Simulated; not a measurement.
**SiGeH3 (doublet): correlated methods under varied settings at a displaced geometry (v1)**

What do other methods and options give for SiGeH3 (doublet) at this geometry, and how long do they take?

Method: the settings change from run to run; program: unnamed code, Gaussian basis.

21 further runs of the same task are left out: 9 that didn't finish, 12 set aside as unsound or not needed.

## (1) What is computed

The geometry is a PBE0/def2-TZVP stationary point (not a proven minimum) with its atoms shifted at random (size 0.040 Å). No spin-orbit coupling is included. The filled d shell of Ge may be among the frozen orbitals whatever the setting's name suggests; the logs give the count.

5 atoms, charge 0, spin multiplicity 2.

Atoms are counted from 1 here; the program's logs count them from 0.

Bond lengths: Si1–Ge2 2.431 Å, Ge2–H3 1.515 Å, Ge2–H4 1.525 Å, Ge2–H5 1.527 Å. Angles: Si1–Ge2–H3 104.8°, Si1–Ge2–H4 116.5°, Si1–Ge2–H5 119.3°, H3–Ge2–H4 101.9°, H3–Ge2–H5 103.5°, H4–Ge2–H5 108.4°.

## (2) NEVPT2(3,5)/STO-3G

The input, in.yaml:

```yaml
crystal:
  periodic: [false, false, false]
  atoms:
    - {symbol: Si, position_ang: [0.007930, 0.011107, 1.790818]}
    - {symbol: Ge, position_ang: [0.002305, -0.005035, -0.640543]}
    - {symbol: H, position_ang: [-1.461701, 0.054259, -1.025798]}
    - {symbol: H, position_ang: [0.558474, 1.236381, -1.330000]}
    - {symbol: H, position_ang: [0.516116, -1.237267, -1.381490]}
basis:
  gaussian: {orbitals: STO-3G}
magnetization: {spin_polarized: false, initial_magnetization: 1}
correlation: {method: sc_nevpt2, electrons: valence, active_space: {window: {electrons: 3, orbitals: 5}, states: [{multiplicity: 2, weights: [0.5, 1, 1, 1]}]}}
scf: {lower_state_search: off}
```

Launch:

```sh
dft run in.yaml --threads 1 --pin off --events-out ev --progress --plain --max-ram 2393MiB
```

Log:

```text
Functional definition: HF
  name "HF"
  cite "Fock, Z. Phys. 61, 126 (1930) doi:10.1007/BF01340294"
  parent pbe
  exchange = exact_x
  correlation = 0
these checks for a lower state are left out or cut short: stability, starts, cluster_reference, orbital_swaps, neighbouring_geometries, increment
432 factors; integrals over basis functions are off by at most 3.3e-8 eV
mean field evaluation 1: about -63647.6033 eV, gradient 7.0e0 eV
mean field evaluation 2: about -63647.6082 eV, gradient 7.0e0 eV
mean field evaluation 4: about -63647.9893 eV, gradient 4.5e-1 eV
mean field evaluation 8: about -63647.9916 eV, gradient 7.1e-5 eV
mean field -63647.99157823 eV, -2339.0205483417 hartree, gradient 2.0e-6 eV, S^2 0.750000; 0 other end points of the search recorded, 0 dependent functions left out
reference -63647.99157823 eV, -2339.0205483417 hartree; 25, 24 occupied and 5, 6 virtual orbitals, 432 factors
state -63648.27627311 eV, -2339.0310106857 hartree
state -63648.26477144 eV, -2339.0305880069 hartree
state -63644.25866920 eV, -2338.8833664651 hartree
state -63643.97574296 eV, -2338.8729691177 hartree
state -63648.27627311 eV, -2339.0310106857 hartree; corrected -63649.48759846 eV, -2339.0755260712 hartree
state -63648.26477144 eV, -2339.0305880069 hartree; corrected -63649.45519697 eV, -2339.0743353385 hartree
state -63644.25866920 eV, -2338.8833664651 hartree; corrected -63645.66548113 eV, -2338.9350658500 hartree
state -63643.97574296 eV, -2338.8729691177 hartree; corrected -63645.24497584 eV, -2338.9196125655 hartree
Total energy: -63647.17412948 eV, -2338.9905076542 hartree
Checks for a lower state left out: stability, starts, cluster_reference, orbital_swaps, neighbouring_geometries, increment
```

Wall time 1.4 s (1 thread of Intel Xeon Platinum 8259CL at 2.50GHz, shared host).

From the report: 50 determinants; active occupations (of the averaged states) 1.41, 0.85, 0.72, 0.02, 0.00.

## (3) CCSD(T) on ROHF/cc-pVDZ

in.yaml: that of step 2 with these lines changed.

```diff
@@ -9,5 +9,5 @@
 basis:
-  gaussian: {orbitals: STO-3G}
+  gaussian: {orbitals: cc-pVDZ}
 magnetization: {spin_polarized: false, initial_magnetization: 1}
-correlation: {method: sc_nevpt2, electrons: valence, active_space: {window: {electrons: 3, orbitals: 5}, states: [{multiplicity: 2, weights: [0.5, 1, 1, 1]}]}}
-scf: {lower_state_search: off}
+correlation: {method: ccsd_t, electrons: outside_noble_gas, diis_vectors: 1}
+output: {forces: true}
```

The command is unchanged.

Log, shortened:

```text
Functional definition: HF
  name "HF"
  cite "Fock, Z. Phys. 61, 126 (1930) doi:10.1007/BF01340294"
  parent pbe
[...]
640 factors; integrals over basis functions are off by at most 1.0e-3 eV
[...]
mean field -64380.17520035 eV, -2365.9278001628 hartree, gradient 1.8e-6 eV, S^2 0.750000; 10 other end points of the search recorded, 0 dependent functions left out
[...]
determinant -64380.17520035 eV, -2365.9278001628 hartree, with singles and doubles -64385.80268167 eV, -2366.1346062868 hartree
determinant -64380.10454813 eV, -2365.9252037417 hartree, with singles and doubles -64385.73100355 eV, -2366.1319721646 hartree
determinant -64377.48725533 eV, -2365.8290200053 hartree, with singles and doubles -64383.23701267 eV, -2366.0403196901 hartree
determinant -64377.33362316 eV, -2365.8233741270 hartree, with singles and doubles -64383.07350875 eV, -2366.0343110319 hartree
[...]
reference -64380.17520035 eV, -2365.9278001628 hartree; 6, 5 occupied and 35, 36 virtual orbitals, 640 factors
second order -4.38863199 eV of doubles, -0.06214552 eV of singles
cycle   1  -5.62733696 eV  change    1.8e-6 eV  update   5.6e-6
[...]
cycle  72  -5.62733533 eV  change  -9.0e-10 eV  update   3.5e-8
perturbative correction -0.14699960 eV, -0.0054021355 hartree
[...]
Total energy: -64385.94953527 eV, -2366.1400030573 hartree
Atom 0 at     0.007930     0.011107     1.790818 Å, force     0.023554    -0.021334     0.314544 eV/Å
Atom 1 at     0.002305    -0.005035    -0.640543 Å, force     0.160017     0.021535    -0.055820 eV/Å
Atom 2 at    -1.461701     0.054259    -1.025798 Å, force    -0.871783    -0.016019    -0.020135 eV/Å
Atom 3 at     0.558474     1.236381    -1.330000 Å, force     0.382561     0.366261    -0.136010 eV/Å
Atom 4 at     0.516116    -1.237267    -1.381490 Å, force     0.305651    -0.350443    -0.102579 eV/Å
Dipole moment:     0.051972    -0.009028     0.119989 e Å
```

It took 33 s on 1 thread of Intel Xeon Platinum 8259CL at 2.50GHz, shared host.

From the report: correlation -5.7743 eV; T1 0.019; largest double amplitude 0.07.

## (4) CISD/cc-pVDZ

in.yaml: that of step 3 with these lines changed.

```diff
@@ -11,3 +11,3 @@
 magnetization: {spin_polarized: false, initial_magnetization: 1}
-correlation: {method: ccsd_t, electrons: outside_noble_gas, diis_vectors: 1}
-output: {forces: true}
+correlation: {active_space: {ras: {orbitals: [5, 1, 35], electrons: 11, max_holes: 2, max_particles: 2}, fixed_orbitals: true}}
+accuracy: high
```

Same command.

Log:

```text
Functional definition: HF
  name "HF"
  cite "Fock, Z. Phys. 61, 126 (1930) doi:10.1007/BF01340294"
  parent pbe
  exchange = exact_x
  correlation = 0
1306 factors; integrals over basis functions are off by at most 4.4e-9 eV
mean field evaluation 1: about -64379.2645 eV, gradient 1.0e1 eV
mean field evaluation 2: about -64379.2750 eV, gradient 1.0e1 eV
mean field evaluation 4: about -64380.1672 eV, gradient 1.0e0 eV
mean field evaluation 8: about -64380.1753 eV, gradient 1.9e-3 eV
mean field evaluation 16: about -64380.1753 eV, gradient 4.3e-7 eV
mean field evaluation 32: about -64380.1047 eV, gradient 1.7e-3 eV
mean field -64380.17532272 eV, -2365.9278046597 hartree, gradient 5.7e-8 eV, S^2 0.750000; 4 other end points of the search recorded, 0 dependent functions left out
reference -64380.17532272 eV, -2365.9278046597 hartree; 25, 24 occupied and 35, 36 virtual orbitals, 1306 factors
state -64385.30718161 eV, -2366.1163969955 hartree
Total energy: -64385.30718161 eV, -2366.1163969955 hartree
```

Run time: 10 s. Hardware: 1 thread of Intel Xeon Platinum 8259CL at 2.50GHz, shared host.

From the report: 80,541 determinants.

## (5) HF/cc-pVDZ

The input, in.yaml:

```yaml
crystal:
  periodic: [false, false, false]
  atoms:
    - {symbol: Si, position_ang: [0.007930, 0.011107, 1.790818]}
    - {symbol: Ge, position_ang: [0.002305, -0.005035, -0.640543]}
    - {symbol: H, position_ang: [-1.461701, 0.054259, -1.025798]}
    - {symbol: H, position_ang: [0.558474, 1.236381, -1.330000]}
    - {symbol: H, position_ang: [0.516116, -1.237267, -1.381490]}
basis:
  gaussian: {orbitals: cc-pVDZ, point_charges: [{charge: 0.50, position_ang: [4.840, -0.720, -0.111]}]}
magnetization: {spin_polarized: true, initial_magnetization: 1}
hamiltonian: {xc: hf}
output: {forces: true, orbitals: {seedname: orbitals}}
```

Launched as before.

Log, shortened:

```text
Functional definition: HF
  name "HF"
  cite "Fock, Z. Phys. 61, 126 (1930) doi:10.1007/BF01340294"
  parent pbe
[...]
640 factors; integrals over basis functions are off by at most 1.0e-3 eV
[...]
mean field -64380.24767028 eV, -2365.9304633838 hartree, gradient 7.7e-6 eV, S^2 0.952519; 3 other end points of the search recorded, 0 dependent functions left out
[...]
reference -64380.24767028 eV, -2365.9304633838 hartree; 25, 24 occupied and 35, 36 virtual orbitals, 640 factors
Total energy: -64380.24767028 eV, -2365.9304633838 hartree
Atom 0 at     0.007930     0.011107     1.790818 Å, force     0.078612    -0.006762     0.288606 eV/Å
Atom 1 at     0.002305    -0.005035    -0.640543 Å, force    -0.259276     0.085132    -0.384532 eV/Å
Atom 2 at    -1.461701     0.054259    -1.025798 Å, force    -0.657240    -0.056018     0.052311 eV/Å
Atom 3 at     0.558474     1.236381    -1.330000 Å, force     0.440110     0.240234     0.029938 eV/Å
Atom 4 at     0.516116    -1.237267    -1.381490 Å, force     0.381783    -0.250121     0.032693 eV/Å
Dipole moment:    -0.055502     0.011212     0.111695 e Å
```

Run time: 6.5 s. Hardware: 1 thread of Intel Xeon Platinum 8259CL at 2.50GHz, shared host.

From the report: ⟨S²⟩ of the determinant 0.953 (pure doublet: 0.75).

## (6) All runs side by side

Where basis and cores are those of an earlier UCCSDT(Q)/cc-pVDZ run (-64385.9893 eV), and the state is the same kind, the miss against it is given.

| level | correlated | functions | energy (eV) | from UCCSDT(Q) (meV) | time |
| --- | --- | --- | --- | --- | --- |
| NEVPT2(3,5)/STO-3G (mean of several states) | valence | 30 | -63647.1741 |  | 1.4 s |
| CCSD(T) on ROHF/cc-pVDZ | outside noble gas | 60 | -64385.9495 | 39.8 | 33 s |
| CISD/cc-pVDZ | outside noble gas | 60 | -64385.3072 | 682.1 | 10 s |
| HF/cc-pVDZ (beside a point charge) |  | 60 | -64380.2477 |  | 6.5 s |

## (7) Results

| quantity | value |
| --- | --- |
| runs | 4 |
| quickest | NEVPT2(3,5)/STO-3G (mean of several states), 1.4 s |
| slowest | CCSD(T) on ROHF/cc-pVDZ, 33 s |

What this shows: Total energies in different bases, with other cores or another treatment of relativity can't be set against each other. CCSD(T) on ROHF/cc-pVDZ took 24 times as long as NEVPT2(3,5)/STO-3G (mean of several states); the jobs differ in more than the method. Among the correlated runs with a miss given, it spans +40 to +682 meV.
